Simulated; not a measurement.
# Ti6O: how settings move the results

The task, for Ti6O: test the smearing width on a coarse mesh, then sweep the ratio of density to wavefunction cutoff, then make a cell with atoms moved and axes strained at random.

Method: DFT PBE, scalar-relativistic, plane waves, PAW.

### 1 The structure to begin with

Symmetry: P-31m, No. 162, trigonal system. The conventional cell has a = 5.130 Å, b = 5.130 Å, c = 4.740 Å, α = 90.00°, β = 90.00°, γ = 120.00°. Ti (site symmetry m) has 1 O at 2.08 Å as nearest neighbours. O (site symmetry -3m) has 6 Ti at 2.08 Å as nearest neighbours.

As a file:

```cif
data_structure
_symmetry_space_group_name_H-M 'P 1'
_symmetry_Int_Tables_number 1
_cell_length_a 5.1300
_cell_length_b 5.1300
_cell_length_c 4.7400
_cell_angle_alpha 90.000
_cell_angle_beta 90.000
_cell_angle_gamma 120.000
_cell_volume 108.03
loop_
_atom_site_label
_atom_site_type_symbol
_atom_site_fract_x
_atom_site_fract_y
_atom_site_fract_z
_atom_site_occupancy
Ti1 Ti 0.33300 0.00000 0.25000 1
Ti2 Ti 0.00000 0.33300 0.25000 1
Ti3 Ti 0.66700 0.66700 0.25000 1
Ti4 Ti 0.00000 0.66700 0.75000 1
Ti5 Ti 0.66700 0.00000 0.75000 1
Ti6 Ti 0.33300 0.33300 0.75000 1
O1 O 0.00000 0.00000 0.00000 1
```

Source of the structure: the Crystallography Open Database. It is taken as it stands there.

### 2 The base input

Input file input.yaml:

```yaml
crystal:
  lattice:
    - [5.1299998608, 0.0, 0.0]
    - [-2.5649999304, 4.4427102009, 0.0]
    - [0.0, 0.0, 4.74]
  atoms:
    - { symbol: Ti, position: [0.333, 0.0, 0.25] }
    - { symbol: Ti, position: [0.0, 0.333, 0.25] }
    - { symbol: Ti, position: [0.667, 0.667, 0.25] }
    - { symbol: Ti, position: [0.0, 0.667, 0.75] }
    - { symbol: Ti, position: [0.667, 0.0, 0.75] }
    - { symbol: Ti, position: [0.333, 0.333, 0.75] }
    - { symbol: O, position: [0.0, 0.0, 0.0] }
basis:
  ecutwfc: 420
kpoints:
  mp_grid: { grid: [12, 12, 8] }
hamiltonian:
  xc: pbe
scf:
  occupations: { method: gaussian, width: 0.1 }
output:
  forces: true
  stress: true
  eigenvalues: true
  populations: true
  write_density: true
  write_potential: true
  elf: true
  volumetric_format: npy
```

Its results, from an earlier run: -2224.0787 eV/atom at zero smearing, pressure -0.23 GPa, largest force 0.486 eV/Å, no gap on the mesh, in 7 SCF cycles and 34 s.

### 3 Smearing width on a coarse mesh: Gaussian 0.01 eV

Changes to input.yaml since step 2:

```diff
@@ -16,3 +16,3 @@
 kpoints:
-  mp_grid: { grid: [12, 12, 8] }
+  mp_grid: { grid: [6, 6, 4] }
 hamiltonian:
@@ -20,3 +20,3 @@
 scf:
-  occupations: { method: gaussian, width: 0.1 }
+  occupations: { method: gaussian, width: 0.01 }
 output:
@@ -25,6 +25 @@
   eigenvalues: true
-  populations: true
-  write_density: true
-  write_potential: true
-  elf: true
-  volumetric_format: npy
```

Run with:

```bash
$ dft run input.yaml --threads 2 --pin off --max-ram 5120MiB --backend cpu --events-out ev --progress --plain --runs-dir out
```

The log of the run, cut to the lines that bear on the results:

```text
Warning: RAYON_NUM_THREADS=2 ignored (pool sized by the plan → 2); use --threads N
[...]
Pseudopotentials: kind: paw
Pseudopotential: Ti, paw, valence charge 12, recommended cutoff 420 eV (normal), Ti.paw
Pseudopotential: O, paw, valence charge 6, recommended cutoff 420 eV (normal), O.paw
Functional definition: PBE
[...]
Crystal: 7 atoms, lattice volume = 108.030 Å³
Basis set: ecut = 420 eV, 2097 PW (Γ), exchange–correlation on 72×72×64 points (8 copies of the dense FFT grid, shifted against one another)
Bands: 47, of which v1, the nominal top of the filled ones, is band 39 counted from 1 (38 counted from 0)
Symmetry: 12 space group operations
Space group: P-31m (ITA 162), of the structure as read, at distance tolerance 4.8e-5 Å
k-points: 24 of 144
[...]
SCF iter   1: F=—  HF=-15568.570819 eV  |F-HF|=—  |Δ(HF+E_count)|=         —  Δρ=5.81e-3  dr2=3.20e-2  ethr=1.77e-3  ⟨swp⟩=7.1  Hψ=4559  notcnv=0
[...]
SCF iter   7: F=-15568.565006 eV  HF=-15568.565006 eV  |F-HF|=9.94e-9  |Δ(HF+E_count)|=   4.68e-8  Δρ=5.10e-6  dr2=2.78e-8  ethr=1.28e-10  ⟨swp⟩=8.6  Hψ=4114  notcnv=0
[...]
SCF converged after 7 iterations
Free energy (F): -15568.565006 eV
[...]
E sigma→0 (E₀):  -15568.564842 eV
Entropy (-TS):   -0.000328 eV (-0.047 meV/atom)
Fermi energy:    13.528565 eV
[...]
--- Forces (eV/Å), atoms counted from 1 ---
  atom   1  Ti    -0.03957984    -0.00000000     0.50596059
  atom   2  Ti     0.01978992    -0.03427715     0.50596059
  atom   3  Ti     0.01978992     0.03427715     0.50596059
  atom   4  Ti    -0.01978992     0.03427715    -0.50596059
  atom   5  Ti     0.03957984     0.00000000    -0.50596059
  atom   6  Ti    -0.01978992    -0.03427715    -0.50596059
  atom   7  O      0.00000000     0.00000000     0.00000000
[...]
--- Stress (GPa, compression-positive) ---
       -0.228868      -0.000000      -0.000000
       -0.000000      -0.228868      -0.000000
        0.000000      -0.000000      -0.508250
  P = ⅓ Tr σ = -0.3220 GPa (-3.220 kbar)
--- Band table (eV; the first three rows and the last of 24) ---
[...]
```

It took 3.9 s on 2 threads of Intel Xeon at 2.70GHz, shared host; peak memory 0.46 GiB.

Read-out: -2224.0807 eV/atom at zero smearing, pressure -0.32 GPa, largest force 0.508 eV/Å and no gap on the mesh.

### 4 Smearing width on a coarse mesh set to Gaussian 0.05 eV

Changes to input.yaml since step 3:

```diff
@@ -20,3 +20,3 @@
 scf:
-  occupations: { method: gaussian, width: 0.01 }
+  occupations: { method: gaussian, width: 0.05 }
 output:
```

Run with:

```bash
$ dft run input.yaml --threads 2 --pin off --max-ram 5120MiB --backend cpu --events-out ev --progress --plain --runs-dir out
```

The log of the run, cut to the lines that bear on the results:

```text
Warning: RAYON_NUM_THREADS=2 ignored (pool sized by the plan → 2); use --threads N
[...]
[... 4 set-up lines as earlier in the session ...]
[...]
Crystal: 7 atoms, lattice volume = 108.030 Å³
Basis set: ecut = 420 eV, 2097 PW (Γ), exchange–correlation on 72×72×64 points (8 copies of the dense FFT grid, shifted against one another)
Bands: 47, of which v1, the nominal top of the filled ones, is band 39 counted from 1 (38 counted from 0)
[... 2 set-up lines as earlier in the session ...]
k-points: 24 of 144
[...]
SCF iter   1: F=—  HF=-15568.573867 eV  |F-HF|=—  |Δ(HF+E_count)|=         —  Δρ=5.75e-3  dr2=3.12e-2  ethr=1.77e-3  ⟨swp⟩=6.7  Hψ=4551  notcnv=0
[...]
SCF iter   7: F=-15568.568415 eV  HF=-15568.568415 eV  |F-HF|=3.37e-8  |Δ(HF+E_count)|=   1.03e-7  Δρ=6.99e-6  dr2=6.10e-8  ethr=1.28e-10  ⟨swp⟩=9.5  Hψ=4365  notcnv=0
[...]
SCF converged after 7 iterations
Free energy (F): -15568.568415 eV
[...]
E sigma→0 (E₀):  -15568.565269 eV
Entropy (-TS):   -0.006292 eV (-0.899 meV/atom)
Fermi energy:    13.541690 eV
[...]
--- Forces (eV/Å), atoms counted from 1 ---
  atom   1  Ti    -0.05558054    -0.00000000     0.50272293
  atom   2  Ti     0.02779027    -0.04813416     0.50272293
  atom   3  Ti     0.02779027     0.04813416     0.50272293
  atom   4  Ti    -0.02779027     0.04813416    -0.50272293
  atom   5  Ti     0.05558054     0.00000000    -0.50272293
  atom   6  Ti    -0.02779027    -0.04813416    -0.50272293
  atom   7  O      0.00000000     0.00000000     0.00000000
[...]
--- Stress (GPa, compression-positive) ---
       -0.247956      -0.000000      -0.000000
       -0.000000      -0.247956      -0.000000
       -0.000000      -0.000000      -0.393051
  P = ⅓ Tr σ = -0.2963 GPa (-2.963 kbar)
--- Band table (eV; the first three rows and the last of 24) ---
[...]
```

It took 3.9 s on 2 threads of Intel Xeon at 2.70GHz, shared host; peak memory 0.46 GiB.

Read-out: -2224.0808 eV/atom at zero smearing, pressure -0.30 GPa, largest force 0.506 eV/Å and no gap on the mesh.

### 5 Smearing width on a coarse mesh set to Gaussian 0.2 eV

Changes to input.yaml since step 4:

```diff
@@ -20,3 +20,3 @@
 scf:
-  occupations: { method: gaussian, width: 0.05 }
+  occupations: { method: gaussian, width: 0.2 }
 output:
```

Run with:

```bash
$ dft run input.yaml --threads 2 --pin off --max-ram 5120MiB --backend cpu --events-out ev --progress --plain --runs-dir out
```

The log of the run, cut to the lines that bear on the results:

```text
Warning: RAYON_NUM_THREADS=2 ignored (pool sized by the plan → 2); use --threads N
[...]
[... 4 set-up lines as earlier in the session ...]
[...]
Crystal: 7 atoms, lattice volume = 108.030 Å³
Basis set: ecut = 420 eV, 2097 PW (Γ), exchange–correlation on 72×72×64 points (8 copies of the dense FFT grid, shifted against one another)
Bands: 47, of which v1, the nominal top of the filled ones, is band 39 counted from 1 (38 counted from 0)
[... 2 set-up lines as earlier in the session ...]
k-points: 24 of 144
[...]
SCF iter   1: F=—  HF=-15568.622006 eV  |F-HF|=—  |Δ(HF+E_count)|=         —  Δρ=5.39e-3  dr2=2.68e-2  ethr=1.77e-3  ⟨swp⟩=5.9  Hψ=4320  notcnv=0
[...]
SCF iter   7: F=-15568.617948 eV  HF=-15568.617948 eV  |F-HF|=2.74e-8  |Δ(HF+E_count)|=   7.85e-8  Δρ=6.17e-6  dr2=4.81e-8  ethr=1.28e-10  ⟨swp⟩=7.3  Hψ=4231  notcnv=0
[...]
SCF converged after 7 iterations
Free energy (F): -15568.617948 eV
[...]
E sigma→0 (E₀):  -15568.562664 eV
Entropy (-TS):   -0.110569 eV (-15.796 meV/atom)
Fermi energy:    13.556411 eV
[...]
--- Forces (eV/Å), atoms counted from 1 ---
  atom   1  Ti    -0.07941677    -0.00000000     0.47173019
  atom   2  Ti     0.03970839    -0.06877694     0.47173019
  atom   3  Ti     0.03970839     0.06877694     0.47173019
  atom   4  Ti    -0.03970839     0.06877694    -0.47173019
  atom   5  Ti     0.07941677     0.00000000    -0.47173019
  atom   6  Ti    -0.03970839    -0.06877694    -0.47173019
  atom   7  O      0.00000000     0.00000000     0.00000000
[...]
--- Stress (GPa, compression-positive) ---
       -0.163131      -0.000000      -0.000000
       -0.000000      -0.163131      -0.000000
       -0.000000      -0.000000      -0.252382
  P = ⅓ Tr σ = -0.1929 GPa (-1.929 kbar)
--- Band table (eV; the first three rows and the last of 24) ---
[...]
```

Run time: 3.6 s. Hardware: 2 threads of Intel Xeon at 2.70GHz, shared host; peak memory 0.46 GiB.

Read-out: -2224.0804 eV/atom at zero smearing, pressure -0.19 GPa, largest force 0.478 eV/Å and no gap on the mesh.

### 6 Smearing width on a coarse mesh: Gaussian 0.4 eV

Changes to input.yaml since step 5:

```diff
@@ -20,3 +20,3 @@
 scf:
-  occupations: { method: gaussian, width: 0.2 }
+  occupations: { method: gaussian, width: 0.4 }
 output:
```

Run with:

```bash
$ dft run input.yaml --threads 2 --pin off --max-ram 5120MiB --backend cpu --events-out ev --progress --plain --runs-dir out
```

The log of the run, cut to the lines that bear on the results:

```text
Warning: RAYON_NUM_THREADS=2 ignored (pool sized by the plan → 2); use --threads N
band count auto-derived: 48 (N_el = 78.0; filled up to band 39; 47 by the electrons, moments and atoms)
[...]
[... 4 set-up lines as earlier in the session ...]
[...]
Crystal: 7 atoms, lattice volume = 108.030 Å³
Basis set: ecut = 420 eV, 2097 PW (Γ), exchange–correlation on 72×72×64 points (8 copies of the dense FFT grid, shifted against one another)
Bands: 48, of which v1, the nominal top of the filled ones, is band 39 counted from 1 (38 counted from 0)
[... 2 set-up lines as earlier in the session ...]
k-points: 24 of 144
[...]
SCF iter   7: F=-15568.805106 eV  HF=-15568.805106 eV  |F-HF|=1.45e-8  |Δ(HF+E_count)|=   2.02e-8  Δρ=4.29e-6  dr2=2.19e-8  ethr=1.28e-10  ⟨swp⟩=7.0  Hψ=4058  notcnv=0
[...]
SCF converged after 7 iterations
Free energy (F): -15568.805106 eV
[...]
E sigma→0 (E₀):  -15568.533399 eV
Entropy (-TS):   -0.543415 eV (-77.631 meV/atom)
Fermi energy:    13.564883 eV
[...]
--- Forces (eV/Å), atoms counted from 1 ---
  atom   1  Ti    -0.09986984    -0.00000000     0.41173846
  atom   2  Ti     0.04993492    -0.08648982     0.41173846
  atom   3  Ti     0.04993492     0.08648982     0.41173846
  atom   4  Ti    -0.04993492     0.08648982    -0.41173846
  atom   5  Ti     0.09986984     0.00000000    -0.41173846
  atom   6  Ti    -0.04993492    -0.08648982    -0.41173846
  atom   7  O      0.00000000     0.00000000     0.00000000
[...]
--- Stress (GPa, compression-positive) ---
        0.136694      -0.000000      -0.000000
        0.000000       0.136694      -0.000000
       -0.000000      -0.000000       0.243213
  P = ⅓ Tr σ = 0.1722 GPa (1.722 kbar)
--- Band table (eV; the first three rows and the last of 24) ---
[...]
```

Wall time 3.8 s (2 threads of Intel Xeon at 2.70GHz, shared host); peak memory 0.46 GiB.

This run gives -2224.0762 eV/atom at zero smearing, pressure 0.17 GPa, largest force 0.424 eV/Å and no gap on the mesh.

### 7 Summary: the smearing width on a coarse mesh

Energies are per atom, extrapolated to zero smearing, and count from the base run (12×12×8 mesh through Γ, Gaussian smearing of 0.1 eV). Pressure is positive in compression.

```tsv
rule, width (eV)	ΔE (meV/atom)	ΔF, free energy (meV/atom)	pressure (GPa)	largest change of a force component (eV/Å)	SCF cycles	CPU time
Gaussian 0.01	-1.95	-0.24	-0.32	0.023	7	7.3 s
Gaussian 0.05	-2.01	-0.72	-0.30	0.020	7	7.2 s
Gaussian 0.1	-1.97	-2.06	-0.27	0.015	7	7 s
Gaussian 0.2	-1.64	-7.80	-0.19	0.021	7	6.8 s
Gaussian 0.4	2.55	-34.5	0.17	0.071	7	7.2 s
```

CPU times come from a shared host, so they are rough.

The free energy moves by up to 34.5 meV/atom (Gaussian 0.4), the energy extrapolated to zero width by up to 2.55. For the widths that shift F most, the extrapolation takes out most of the shift. 

[end of part 1 of 2]
